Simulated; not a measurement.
# Al2F6: Born-Oppenheimer dynamics

What does Al2F6 do in its first 20 fs with a Langevin thermostat, with the temperature set to 300 K?

The runs use an electronic-structure code, Gaussian basis; revPBE/def2-SVP.

### Step 1. The geometry

The structure was relaxed beforehand with PBE0-D4 in a triple-zeta def2 set.

SMILES `[F][Al-]1([F])[F+][Al-]([F])([F])[F+]1`, 8 atoms, charge 0, spin multiplicity 1.

Atoms are counted from 1 here; the program's logs count them from 0.

Bond lengths: F1–Al2 1.628 Å, Al2–F3 1.628 Å, Al2–F4 1.798 Å, Al2–F8 1.798 Å, F4–Al5 1.798 Å, Al5–F6 1.628 Å, Al5–F7 1.628 Å, Al5–F8 1.798 Å. Angles: F1–Al2–F3 124.0°, F1–Al2–F4 110.9°, F1–Al2–F8 110.9°, F3–Al2–F4 110.9°, F3–Al2–F8 110.9°, F4–Al2–F8 80.9°, Al2–F4–Al5 99.1°, F4–Al5–F6 110.9°, F4–Al5–F7 110.9°, F4–Al5–F8 80.9°, F6–Al5–F7 124.0°, F6–Al5–F8 110.9°, F7–Al5–F8 110.9°, Al2–F8–Al5 99.1°.

### Step 2. The run

Input file in.yaml:

```yaml
crystal:
  periodic: [false, false, false]
  atoms:
    - {symbol: F, position_ang: [2.409609, -0.674160, 0.593787]}
    - {symbol: Al, position_ang: [0.796448, -0.805705, 0.767017]}
    - {symbol: F, position_ang: [0.073574, -1.837743, 1.797527]}
    - {symbol: F, position_ang: [0.022930, 0.816250, 0.833611]}
    - {symbol: Al, position_ang: [-0.796459, 0.805691, -0.767014]}
    - {symbol: F, position_ang: [-2.409643, 0.674337, -0.593861]}
    - {symbol: F, position_ang: [-0.073408, 1.837629, -1.797501]}
    - {symbol: F, position_ang: [-0.023040, -0.816307, -0.833557]}
basis:
  gaussian: {orbitals: def2-SVP}
hamiltonian: {xc: {name: revPBE}}
md: {timestep: 1 fs, n_steps: 20, ensemble: nvt_langevin, temperature: 300, initial_velocities: maxwell_boltzmann, friction: 0.01, seed: 557}
```

Started as:

```bash
dft run in.yaml --threads 4 --pin off --events-out ev --progress --plain --max-ram 11315MiB
```

Output (excerpt; [...] marks lines left out):

```text
Functional definition: revPBE
  name "revPBE"
  cite "Zhang & Yang, Phys. Rev. Lett. 80, 890 (1998) doi:10.1103/PhysRevLett.80.890"
  cite "Perdew, Burke & Ernzerhof, Phys. Rev. Lett. 77, 3865 (1996) doi:10.1103/PhysRevLett.77.3865"
[...]
1274 factors; their error is unknown
[...]
mean field -29482.68331517 eV, -1083.4686277518 hartree, gradient 5.9e-5 eV, S^2 0.000000; 0 other end points of the search recorded, 0 dependent functions left out
[...]
reference -29482.68337890 eV, -1083.4686300940 hartree; 40, 40 occupied and 80, 80 virtual orbitals, 1274 factors
md step     0: t =     0.00 fs  T =   262.5 K  F+E_penalty+E_count = -29482.68331517 eV  E_kin = 0.271446 eV  (23 SCF iters)
[...]
md step     5: t =     5.00 fs  T =   272.1 K  F+E_penalty+E_count = -29482.69708689 eV  E_kin = 0.281377 eV  (27 SCF iters)
[...]
md step    10: t =    10.00 fs  T =   234.0 K  F+E_penalty+E_count = -29482.66563387 eV  E_kin = 0.242004 eV  (28 SCF iters)
[...]
md step    15: t =    15.00 fs  T =   246.8 K  F+E_penalty+E_count = -29482.69122503 eV  E_kin = 0.255260 eV  (27 SCF iters)
[...]
md step    19: t =    19.00 fs  T =   292.1 K  F+E_penalty+E_count = -29482.74890483 eV  E_kin = 0.302035 eV  (26 SCF iters)
[...]
md step    20: t =    20.00 fs  T =   289.8 K  F+E_penalty+E_count = -29482.75336034 eV  E_kin = 0.299656 eV  (26 SCF iters)
Total energy: -29482.75342417 eV, -1083.4712042102 hartree
Atom 0 at     2.531898    -0.752750     0.583070 Å, force    -1.332638     0.095229     0.073162 eV/Å
Atom 1 at     0.828903    -0.769994     0.768345 Å, force     0.879260    -0.380654     0.008632 eV/Å
Atom 2 at     0.052285    -1.817916     1.822511 Å, force     0.174389     0.224750    -0.152545 eV/Å
Atom 3 at     0.051988     0.903048     0.850827 Å, force    -0.039392    -0.339538    -0.450352 eV/Å
Atom 4 at    -0.833619     0.813595    -0.803914 Å, force    -0.571227     0.311963    -0.008745 eV/Å
Atom 5 at    -2.505324     0.663425    -0.622492 Å, force     0.666232     0.194567    -0.053370 eV/Å
Atom 6 at    -0.010309     1.801397    -1.874628 Å, force    -0.221050    -0.039139     0.138940 eV/Å
Atom 7 at    -0.098715    -0.840098    -0.866352 Å, force     0.444426    -0.067177     0.444278 eV/Å
Dipole moment:    -0.021355     0.085838    -0.001232 e Å
```

Wall time 23 s (4 threads of Arm Neoverse V2, shared host).

### Step 3. The trajectory

Step by step, with energies from the first frame:

```
time (fs)  T (K)  potential (meV)  F1–Al2 (Å)
      0.0    262              0.0       1.628
      1.0    250             -8.6       1.633
      2.0    249            -14.2       1.639
      3.0    248            -16.8       1.646
      4.0    274            -17.0       1.653
      5.0    272            -13.8       1.661
      6.0    279             -7.9       1.669
      7.0    268             -1.4       1.676
      8.0    259              4.9       1.684
      9.0    231             11.3       1.691
     10.0    234             17.7       1.698
     11.0    220             21.9       1.704
     12.0    215             20.4       1.710
     13.0    237             14.5       1.715
     14.0    247              5.0       1.719
     15.0    247             -7.9       1.721
     16.0    264            -23.4       1.722
     17.0    304            -40.3       1.721
     18.0    292            -55.3       1.719
     19.0    292            -65.6       1.717
     20.0    290            -70.0       1.713
```

Positions (Å) and forces (eV/Å) at 20.0 fs:

```xyz
8

F     2.532   -0.753    0.583   -1.333    0.095    0.073
Al    0.829   -0.770    0.768    0.879   -0.381    0.009
F     0.052   -1.818    1.823    0.174    0.225   -0.153
F     0.052    0.903    0.851   -0.039   -0.340   -0.450
Al   -0.834    0.814   -0.804   -0.571    0.312   -0.009
F    -2.505    0.663   -0.622    0.666    0.195   -0.053
F    -0.010    1.801   -1.875   -0.221   -0.039    0.139
F    -0.099   -0.840   -0.866    0.444   -0.067    0.444
```

### Step 4. What came out

| quantity | value |
| --- | --- |
| length | 20 steps of 1.0 fs |
| temperature, first and last frame | 262, 290 K |
| temperature, second half | mean 258 K, from 215 to 304 K |
| swing of the potential | 92 meV |
| range of F1–Al2 | 1.628 to 1.722 Å |

In words: The temperature starts at 262 K and ranges from 215 to 304 K; in so small a system it swings widely. The first value differs from the one set because the log counts other degrees of freedom than the draw of velocities did. F1–Al2 swings most, by 0.09 Å; no bond breaks. A run of 20 fs gives no averages.
